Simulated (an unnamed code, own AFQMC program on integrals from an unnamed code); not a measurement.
# GaB₂H (singlet): AFQMC on the coupled-cluster ladder at scale of all distances = 1.000, cc-pVDZ

How near does AFQMC come to the top of the ladder for GaB₂H (singlet)?

Computed with the unnamed code, Gaussian basis, and an in-house AFQMC program on its integrals; all values are calculated. Level: cc-pVDZ, frozen cores.

To be run: PBE (unrestricted); r2SCAN (unrestricted); PBE0 (unrestricted); B3LYP (unrestricted); wB97M-V (unrestricted); B2PLYP (unrestricted); CCSD(T) on RHF; CCSDT(Q) on RHF; Phaseless AFQMC, CISD trial on RHF; Phaseless AFQMC, single-determinant trial on RHF; UHF; CCSD(T) on UHF; CCSDT(Q) on UHF; Phaseless AFQMC, CISD trial on UHF; Phaseless AFQMC, single-determinant trial on UHF; Free-projection AFQMC, CISD trial on UHF.

15 further runs of the same task are left out: 4 that didn't finish, 11 set aside as unsound or not needed. Runs told in other sessions of the task aren't counted.

## 1. What is computed

The geometry derives from a PBE0/def2-TZVP stationary point (not a proven minimum). All distances are scaled together. No spin-orbit coupling is included. The filled d shell of Ga may be among the frozen orbitals whatever the setting's name suggests.

4 atoms, charge 0, spin multiplicity 1.

Atoms are counted from 1 here; the program's logs count them from 0.

Bond lengths: B1–B2 1.518 Å, B1–Ga3 2.030 Å, B2–Ga3 2.030 Å, Ga3–H4 1.549 Å. Angles: B2–B1–Ga3 68.0°, B1–B2–Ga3 68.0°, B1–Ga3–B2 43.9°, B1–Ga3–H4 158.0°, B2–Ga3–H4 158.0°.

## 2. PBE (unrestricted)

in.yaml reads:

```yaml
crystal:
  periodic: [false, false, false]
  atoms:
    - {symbol: B, position_ang: [0.000000, -0.759226, 1.458747]}
    - {symbol: B, position_ang: [0.000000, 0.759226, 1.458747]}
    - {symbol: Ga, position_ang: [0.000000, 0.000000, -0.423855]}
    - {symbol: H, position_ang: [0.000000, 0.000000, -1.972947]}
basis:
  gaussian: {orbitals: cc-pVDZ}
magnetization: {spin_polarized: true, initial_magnetization: 0}
hamiltonian: {xc: {name: PBE}}
output: {orbitals: {seedname: orbitals}}
```

Launch:

```bash
$ dft run in.yaml --threads 1 --pin off --events-out ev --progress --plain --max-ram 1382MiB
```

Standard output:

```text
Functional definition: PBE
  name "PBE"
  cite "Perdew, Burke & Ernzerhof, Phys. Rev. Lett. 77, 3865 (1996) doi:10.1103/PhysRevLett.77.3865"
  parent pbe
  parameter kappa = 0.804
  parameter beta = 0.06672455060314922
  exchange = pbe_x(kappa = kappa, mu = beta*pi^2/3)
  correlation = pbe_c(beta = beta)
744 factors; their error is unknown
mean field evaluation 1: about -53725.1006 eV, gradient 2.6e1 eV
mean field evaluation 2: about -53699.8860 eV, gradient 5.6e1 eV
mean field evaluation 4: about -53729.9267 eV, gradient 6.1e0 eV
mean field evaluation 8: about -53730.2731 eV, gradient 7.6e-2 eV
mean field evaluation 16: about -53730.2732 eV, gradient 8.4e-6 eV
mean field evaluation 32: about -53730.2730 eV, gradient 1.1e-1 eV
mean field evaluation 64: about -53730.0585 eV, gradient 1.1e0 eV
mean field evaluation 96: about -53730.2861 eV, gradient 1.5e-5 eV
mean field -53730.28614050 eV, -1974.5515959675 hartree, gradient 1.5e-5 eV, S^2 0.228881; 12 other end points of the search recorded, 0 dependent functions left out
reference -53730.28617348 eV, -1974.5515971795 hartree; 21, 21 occupied and 39, 39 virtual orbitals, 744 factors
Total energy: -53730.28617348 eV, -1974.5515971795 hartree
```

Wall time 5.5 s (1 thread of AMD EPYC 9R45 (Zen 5), shared host).

From the report: ⟨S²⟩ of the determinant 0.229 (pure singlet: 0.00).

## 3. r2SCAN (unrestricted)

Changes to in.yaml since step 2:

```diff
@@ -10,3 +10,2 @@
 magnetization: {spin_polarized: true, initial_magnetization: 0}
-hamiltonian: {xc: {name: PBE}}
-output: {orbitals: {seedname: orbitals}}
+hamiltonian: {xc: {name: r2SCAN}}
```

Same command.

Standard output (excerpt; [...] marks lines left out):

```text
Functional definition: r2SCAN
  name "r2SCAN"
  cite "Furness, Kaplan, Ning, Perdew & Sun, J. Phys. Chem. Lett. 11, 8208 (2020) doi:10.1021/acs.jpclett.0c02405"
  cite "Furness, Kaplan, Ning, Perdew & Sun, J. Phys. Chem. Lett. 11, 9248 (2020) doi:10.1021/acs.jpclett.0c03077"
  parent r2scan
[...]
744 factors; their error is unknown
[...]
mean field -53739.12880303 eV, -1974.8765578214 hartree, gradient 3.6e-6 eV, S^2 0.442140; 11 other end points of the search recorded, 0 dependent functions left out
reference -53739.12881542 eV, -1974.8765582769 hartree; 21, 21 occupied and 39, 39 virtual orbitals, 744 factors
Total energy: -53739.12881542 eV, -1974.8765582769 hartree
```

Wall time 14 s (1 thread of AMD EPYC 9R45 (Zen 5), shared host).

From the report: ⟨S²⟩ of the determinant 0.442 (pure singlet: 0.00).

## 4. PBE0 (unrestricted)

Changes to in.yaml since step 3:

```diff
@@ -10,2 +10,3 @@
 magnetization: {spin_polarized: true, initial_magnetization: 0}
-hamiltonian: {xc: {name: r2SCAN}}
+hamiltonian: {xc: {name: PBE0}}
+output: {orbitals: {seedname: orbitals}}
```

Launched as before.

Standard output (excerpt; [...] marks lines left out):

```text
Functional definition: PBE0
  name "PBE0"
  cite "Adamo & Barone, J. Chem. Phys. 110, 6158 (1999) doi:10.1063/1.478522"
  cite "Perdew, Burke & Ernzerhof, Phys. Rev. Lett. 77, 3865 (1996) doi:10.1103/PhysRevLett.77.3865"
  parent pbe
[...]
632 factors; integrals over basis functions are off by at most 9.5e-4 eV
[...]
mean field -53731.41397499 eV, -1974.5930431205 hartree, gradient 6.9e-6 eV, S^2 0.470086; 9 other end points of the search recorded, 0 dependent functions left out
reference -53731.41399991 eV, -1974.5930440362 hartree; 21, 21 occupied and 39, 39 virtual orbitals, 632 factors
Total energy: -53731.41399991 eV, -1974.5930440362 hartree
```

Run time: 8.5 s. Hardware: 1 thread of AMD EPYC 9R45 (Zen 5), shared host.

From the report: ⟨S²⟩ of the determinant 0.470 (pure singlet: 0.00).

## 5. B3LYP (unrestricted)

Changes to in.yaml since step 4:

```diff
@@ -10,3 +10,2 @@
 magnetization: {spin_polarized: true, initial_magnetization: 0}
-hamiltonian: {xc: {name: PBE0}}
-output: {orbitals: {seedname: orbitals}}
+hamiltonian: {xc: {name: B3LYP}}
```

The command is unchanged.

Standard output (excerpt; [...] marks lines left out):

```text
Functional definition: B3LYP
  name "B3LYP"
  cite "Stephens, Devlin, Chabalowski & Frisch, J. Phys. Chem. 98, 11623 (1994) doi:10.1021/j100096a001"
  cite "Becke, Phys. Rev. A 38, 3098 (1988) doi:10.1103/PhysRevA.38.3098"
  cite "Lee, Yang & Parr, Phys. Rev. B 37, 785 (1988) doi:10.1103/PhysRevB.37.785"
  cite "Vosko, Wilk & Nusair, Can. J. Phys. 58, 1200 (1980) doi:10.1139/p80-159"
[...]
632 factors; integrals over basis functions are off by at most 9.5e-4 eV
[...]
mean field -53741.70741824 eV, -1974.9713201826 hartree, gradient 7.1e-6 eV, S^2 0.407377; 7 other end points of the search recorded, 0 dependent functions left out
reference -53741.70762513 eV, -1974.9713277856 hartree; 21, 21 occupied and 39, 39 virtual orbitals, 632 factors
Total energy: -53741.70762513 eV, -1974.9713277856 hartree
```

Run time: 4.2 s. Hardware: 1 thread of AMD EPYC 9R45 (Zen 5), shared host.

From the report: ⟨S²⟩ of the determinant 0.407 (pure singlet: 0.00).

## 6. wB97M-V (unrestricted)

Changes to in.yaml since step 5:

```diff
@@ -10,2 +10,3 @@
 magnetization: {spin_polarized: true, initial_magnetization: 0}
-hamiltonian: {xc: {name: B3LYP}}
+hamiltonian: {xc: {name: wB97M-V}}
+output: {orbitals: {seedname: orbitals}}
```

The command is unchanged.

Standard output (excerpt; [...] marks lines left out):

```text
Functional definition: wB97M-V
  name "wB97M-V"
  cite "Mardirossian & Head-Gordon, J. Chem. Phys. 144, 214110 (2016) doi:10.1063/1.4952647"
  cite "Becke, J. Chem. Phys. 107, 8554 (1997) doi:10.1063/1.475007"
  cite "Vydrov & Van Voorhis, J. Chem. Phys. 133, 244103 (2010) doi:10.1063/1.3521275"
  # Of w^i u^j: cxij and so on, Table III.
[...]
  gx(w, u) = 1 - cx + cx01*u + cx10*w
  gss(w, u) = css00 + css04*u^4 + css10*w + css20*w^2 + css43*w^4*u^3
  gos(w, u) = cos00 + cos10*w + (cos20 + cos21*u)*w^2 + (cos60 + cos61*u)*w^6
[...]
      + integral(e_c_pw_mod_opposite_spin*gos(b97_w_opposite, b97_u_opposite)) + vv10(b, c)
632 factors; integrals over basis functions are off by at most 9.5e-4 eV
193 factors; integrals over basis functions are off by at most 4.3e-6 eV
[...]
mean field -53736.58798925 eV, -1974.7831846375 hartree, gradient 1.8e-6 eV, S^2 0.000000; 3 other end points of the search recorded, 0 dependent functions left out
reference -53736.58802771 eV, -1974.7831860506 hartree; 21, 21 occupied and 39, 39 virtual orbitals, 632 factors
Total energy: -53736.58802771 eV, -1974.7831860506 hartree
```

Run time: 9.5 s. Hardware: 1 thread of AMD EPYC 9R45 (Zen 5), shared host; peak memory 0.28 GiB.

From the report: ⟨S²⟩ of the determinant 0.000 (pure singlet: 0.00).

## 7. B2PLYP (unrestricted)

Changes to in.yaml since step 6:

```diff
@@ -10,3 +10,3 @@
 magnetization: {spin_polarized: true, initial_magnetization: 0}
-hamiltonian: {xc: {name: wB97M-V}}
-output: {orbitals: {seedname: orbitals}}
+hamiltonian: {xc: {name: B2PLYP}}
+correlation: {electrons: outside_noble_gas}
```

The command is unchanged.

Standard output (excerpt; [...] marks lines left out):

```text
Functional definition: B2PLYP
  name "B2PLYP"
  cite "Grimme, J. Chem. Phys. 124, 034108 (2006) doi:10.1063/1.2148954"
  cite "Becke, Phys. Rev. A 38, 3098 (1988) doi:10.1103/PhysRevA.38.3098"
  cite "Lee, Yang & Parr, Phys. Rev. B 37, 785 (1988) doi:10.1103/PhysRevB.37.785"
[...]
632 factors; integrals over basis functions are off by at most 9.5e-4 eV
[...]
mean field -53725.08664370 eV, -1974.3605179843 hartree, gradient 1.8e-6 eV, S^2 0.718856; 11 other end points of the search recorded, 0 dependent functions left out
16 core orbitals not correlated: weight in the atoms' cores, before any rotation towards them, 0.994 or more for the frozen orbitals, at most 0.006 for the correlated occupied ones
reference -53725.08677320 eV, -1974.3605227432 hartree; 5, 5 occupied and 39, 39 virtual orbitals, 632 factors
second order -7.49226746 eV of doubles, -0.00000000 eV of singles
Total energy: -53727.10968541 eV, -1974.4348633959 hartree
```

Wall time 8.5 s (1 thread of AMD EPYC 9R45 (Zen 5), shared host).

From the report: ⟨S²⟩ of the determinant 0.719 (pure singlet: 0.00). The determinant of B2PLYP (⟨S²⟩ 0.72) is far from a pure spin state, so its energy mixes those of several spin states; that is harmless only where they are near-degenerate.

## 8. CCSD(T) on RHF

Changes to in.yaml since step 7:

```diff
@@ -9,4 +9,3 @@
   gaussian: {orbitals: cc-pVDZ}
-magnetization: {spin_polarized: true, initial_magnetization: 0}
-hamiltonian: {xc: {name: B2PLYP}}
-correlation: {electrons: outside_noble_gas}
+magnetization: {spin_polarized: false}
+correlation: {method: ccsd_t, electrons: outside_noble_gas, hamiltonian_folder: ham}
```

The command is unchanged.

Standard output (excerpt; [...] marks lines left out):

```text
Functional definition: HF
  name "HF"
  cite "Fock, Z. Phys. 61, 126 (1930) doi:10.1007/BF01340294"
  parent pbe
[...]
632 factors; integrals over basis functions are off by at most 9.5e-4 eV
[...]
mean field -53686.32306851 eV, -1972.9359828711 hartree, gradient 1.6e-6 eV, S^2 0.000000; 4 other end points of the search recorded, 0 dependent functions left out; unrestricted orbitals would lower it
determinant -53686.32306851 eV, -1972.9359828711 hartree, with singles and doubles -53693.32676247 eV, -1973.1933638767 hartree
determinant -53684.49434924 eV, -1972.8687786773 hartree, with singles and doubles -53690.63620296 eV, -1973.0944876383 hartree
16 core orbitals not correlated: weight in the atoms' cores, before any rotation towards them, 0.997 or more for the frozen orbitals, at most 0.003 for the correlated occupied ones
reference -53686.32306851 eV, -1972.9359828711 hartree; 5, 5 occupied and 39, 39 virtual orbitals, 632 factors
second order -6.37043263 eV of doubles, -0.00000000 eV of singles
cycle   1  -7.00023571 eV  change    3.5e-3 eV  update   3.7e-3
[...]
cycle   9  -7.00245367 eV  change   -4.1e-6 eV  update   4.6e-6
perturbative correction -0.61185591 eV, -0.0224852898 hartree
Total energy: -53693.93737809 eV, -1973.2158035870 hartree
```

It took 1.1 s on 1 thread of AMD EPYC 9R45 (Zen 5), shared host.

From the report: correlation -7.6143 eV; T1 0.047; largest double amplitude 0.18.

This run also writes the integrals to the folder ham.

## 9. CCSDT(Q) on RHF

Changes to in.yaml since step 8:

```diff
@@ -10,2 +10,2 @@
 magnetization: {spin_polarized: false}
-correlation: {method: ccsd_t, electrons: outside_noble_gas, hamiltonian_folder: ham}
+correlation: {method: ccsdt_q, electrons: outside_noble_gas}
```

Same command.

Standard output (excerpt; [...] marks lines left out):

```text
Functional definition: HF
  name "HF"
  cite "Fock, Z. Phys. 61, 126 (1930) doi:10.1007/BF01340294"
  parent pbe
[...]
1171 factors; integrals over basis functions are off by at most 1.8e-7 eV
[...]
mean field -53686.32319132 eV, -1972.9359873841 hartree, gradient 2.2e-6 eV, S^2 0.000000; 4 other end points of the search recorded, 0 dependent functions left out; unrestricted orbitals would lower it
determinant -53686.32319132 eV, -1972.9359873841 hartree, with singles and doubles -53693.32689507 eV, -1973.1933687496 hartree
determinant -53684.49448838 eV, -1972.8687837907 hartree, with singles and doubles -53690.63635328 eV, -1973.0944931627 hartree
16 core orbitals not correlated: weight in the atoms' cores, before any rotation towards them, 0.997 or more for the frozen orbitals, at most 0.003 for the correlated occupied ones
reference -53686.32319132 eV, -1972.9359873841 hartree; 5, 5 occupied and 39, 39 virtual orbitals, 1171 factors
second order -6.37045667 eV of doubles, -0.00000000 eV of singles
cycle   1  -6.44646869 eV  change   -7.6e-2 eV  update   1.6e-1
[...]
cycle  21  -7.62776979 eV  change   -3.0e-7 eV  update   6.3e-7
perturbative correction -0.06928872 eV, -0.0025463134 hartree
Total energy: -53694.02024983 eV, -1973.2188490672 hartree
```

It took 7.5 s on 1 thread of AMD EPYC 9R45 (Zen 5), shared host; peak memory 0.31 GiB.

From the report: correlation -7.6971 eV; T1 0.053; largest double amplitude 0.22.

## 10. Phaseless AFQMC, CISD trial on RHF

It reads the integrals that the CCSD(T) run on this determinant wrote.

Launch:

```bash
$ afqmc ham --method phaseless --trial cisd --walkers 60 --populations 1 --least-time 40 --time-step 0.005 --steps-per-block 50 --equilibration-blocks 28 --max-blocks 300 --target-error 0.00038 --factor-cut 1e-05 --seed 2988 --release-times 0.24,0.51,0.99,1.62,2.4 --release-step 0.03 --release-every 4 --taylor-order 6
```

Standard output:

```text
orbitals 44  electrons 5 5  factors 372 of 632
reference energy -1972.93598287 Eh
CCSD correlation -0.25733544 Eh in 13 cycles, weight of the determinant in the CISD state 0.7842
energy of the start -1973.193318 Eh
 block  time / (1/Eh)  mean weight  energy / Eh
     1     0.250  0.9987  -1973.188627
     2     0.500  1.0021  -1973.189753
     3     0.750  0.9988  -1973.196001
     4     1.000  1.0009  -1973.205524
     5     1.250  1.0005  -1973.204869
     6     1.500  0.9993  -1973.208658
     7     1.750  0.9996  -1973.211053
     8     2.000  1.0002  -1973.215231
     9     2.250  0.9991  -1973.209810
    10     2.500  0.9992  -1973.210175
    17     4.250  1.0020  -1973.232787
    25     6.250  0.9986  -1973.234886
    33     8.250  1.0003  -1973.211709
    41    10.250  1.0017  -1973.214423
    49    12.250  0.9997  -1973.208729
    57    14.250  0.9970  -1973.227584
    65    16.250  1.0004  -1973.208631
    73    18.250  1.0001  -1973.221160
    81    20.250  0.9988  -1973.237997
    89    22.250  1.0004  -1973.226329
    97    24.250  1.0000  -1973.215823
   105    26.250  1.0005  -1973.213491
   113    28.250  1.0013  -1973.221804
   121    30.250  1.0004  -1973.222172
   129    32.250  1.0003  -1973.227076
   137    34.250  1.0009  -1973.211356
   145    36.250  1.0005  -1973.216815
   153    38.250  1.0012  -1973.228649
   161    40.250  0.9988  -1973.213879
   169    42.250  0.9991  -1973.215095
   177    44.250  0.9981  -1973.215257
   185    46.250  0.9976  -1973.211243
   193    48.250  1.0019  -1973.214538
   201    50.250  0.9991  -1973.214303
   209    52.250  1.0010  -1973.203405
   217    54.250  1.0006  -1973.215544
   225    56.250  0.9996  -1973.203616
   233    58.250  1.0002  -1973.205657
   241    60.250  0.9984  -1973.212362
   249    62.250  1.0001  -1973.206739
   257    64.250  1.0004  -1973.209361
   265    66.250  1.0007  -1973.205585
   273    68.250  0.9992  -1973.200835
   281    70.250  0.9979  -1973.215463
   289    72.250  0.9991  -1973.207176
   297    74.250  0.9990  -1973.212852
   305    76.250  1.0009  -1973.207255
   313    78.250  0.9993  -1973.205670
   321    80.250  1.0014  -1973.208964
blocks merged  error / Eh  count
     1  0.000611  300
     2  0.000780  150
     4  0.000953  75
     8  0.001131  37
    16  0.001438  18
    32  0.001599  9
released: time / (1/Eh)  energy / Eh  error  mean overlap
  0.24  -1973.214165  0.001175  1.0020
  0.51  -1973.215018  0.001417  1.0025
  0.99  -1973.215804  0.001071  1.0204
  1.62  -1973.217141  0.001565  1.0309
  2.40  -1973.216849  0.001249  1.0179
energy -1973.214825 +/- 0.001438 Eh
```

Hardware: 1 thread of AMD EPYC 9R45 (Zen 5), shared host.

Energy -53693.9107 ± 0.0391 eV. The run doesn't count as converged. Caveats: constraint bias not in the error; error not settled; error above the target.

## 11. Phaseless AFQMC, single-determinant trial on RHF

It reads the integrals that the CCSD(T) run on this determinant wrote.

Launch:

```bash
$ afqmc ham --method phaseless --trial hf --walkers 120 --populations 1 --least-time 40 --time-step 0.005 --steps-per-block 20 --equilibration-blocks 112 --max-blocks 600 --target-error 0.00114 --factor-cut 1e-05 --seed 1469 --taylor-order 6
```

Standard output:

```text
orbitals 44  electrons 5 5  factors 372 of 632
reference energy -1972.93598287 Eh
CCSD correlation -0.25733544 Eh in 13 cycles, weight of the determinant in the CISD state 0.7842
energy of the start -1972.935983 Eh
 block  time / (1/Eh)  mean weight  energy / Eh
     1     0.100  1.0015  -1972.972583
     2     0.200  1.0002  -1972.998795
     3     0.300  1.0011  -1973.031356
     4     0.400  1.0003  -1973.046124
     5     0.500  1.0004  -1973.070912
     6     0.600  1.0020  -1973.082645
     7     0.700  1.0003  -1973.100352
     8     0.800  0.9998  -1973.111010
     9     0.900  1.0017  -1973.116011
    10     1.000  1.0013  -1973.125547
    18     1.800  1.0015  -1973.154557
    35     3.500  1.0000  -1973.204772
    52     5.200  1.0003  -1973.229192
    69     6.900  0.9997  -1973.210605
    86     8.600  0.9995  -1973.230730
   103    10.300  0.9988  -1973.196492
   120    12.000  0.9987  -1973.269785
   137    13.700  1.0002  -1973.226361
   154    15.400  1.0002  -1973.224917
   171    17.100  1.0009  -1973.241782
   188    18.800  0.9999  -1973.243530
   205    20.500  0.9991  -1973.211022
   222    22.200  0.9996  -1973.217858
   239    23.900  1.0002  -1973.199559
   256    25.600  1.0014  -1973.207893
   273    27.300  1.0003  -1973.196175
   290    29.000  0.9970  -1973.189239
   307    30.700  1.0002  -1973.238754
   324    32.400  0.9979  -1973.177174
   341    34.100  0.9994  -1973.236384
   358    35.800  1.0014  -1973.187162
   375    37.500  0.9993  -1973.204706
   392    39.200  0.9977  -1973.193642
   409    40.900  1.0004  -1973.193394
   426    42.600  0.9997  -1973.214610
   443    44.300  0.9994  -1973.194360
   460    46.000  0.9991  -1973.217130
   477    47.700  1.0010  -1973.183544
   494    49.400  0.9999  -1973.177594
   511    51.100  0.9980  -1973.180527
   528    52.800  1.0006  -1973.198944
   545    54.500  0.9994  -1973.225653
   562    56.200  0.9976  -1973.214408
   579    57.900  1.0019  -1973.194062
   596    59.600  0.9979  -1973.171854
   613    61.300  1.0007  -1973.182387
   630    63.000  1.0026  -1973.186951
   647    64.700  1.0001  -1973.235764
   664    66.400  0.9997  -1973.253447
   681    68.100  1.0013  -1973.178359
   698    69.800  1.0017  -1973.197585
blocks merged  error / Eh  count
     1  0.001027  600
     2  0.001358  300
     4  0.001776  150
     8  0.002281  75
    16  0.002953  37
    32  0.002906  18
    64  0.003672  9
energy -1973.205014 +/- 0.002953 Eh
```

Energy -53693.6438 ± 0.0804 eV. Caveats: constraint bias not in the error; error above the target.

## 12. UHF

Changes to in.yaml since step 9:

```diff
@@ -9,3 +9,4 @@
   gaussian: {orbitals: cc-pVDZ}
-magnetization: {spin_polarized: false}
-correlation: {method: ccsdt_q, electrons: outside_noble_gas}
+magnetization: {spin_polarized: true, initial_magnetization: 0}
+hamiltonian: {xc: hf}
+output: {orbitals: {seedname: orbitals}}
```

Launch:

```bash
$ dft run in.yaml --threads 1 --pin off --events-out ev --progress --plain --max-ram 1382MiB
```

Standard output (excerpt; [...] marks lines left out):

```text
Functional definition: HF
  name "HF"
  cite "Fock, Z. Phys. 61, 126 (1930) doi:10.1007/BF01340294"
  parent pbe
[...]
632 factors; integrals over basis functions are off by at most 9.5e-4 eV
[...]
mean field -53687.02731841 eV, -1972.9618635773 hartree, gradient 1.6e-5 eV, S^2 1.075610; 7 other end points of the search recorded, 0 dependent functions left out
reference -53687.02731841 eV, -1972.9618635773 hartree; 21, 21 occupied and 39, 39 virtual orbitals, 632 factors
Total energy: -53687.02731841 eV, -1972.9618635773 hartree
```

Wall time 1.9 s (1 thread of AMD EPYC 9R45 (Zen 5), shared host).

From the report: ⟨S²⟩ of the determinant 1.076 (pure singlet: 0.00). The determinant of HF (⟨S²⟩ 1.08) is far from a pure spin state, so its energy mixes those of several spin states; that is harmless only where they are near-degenerate.

[end of part 1 of 2]
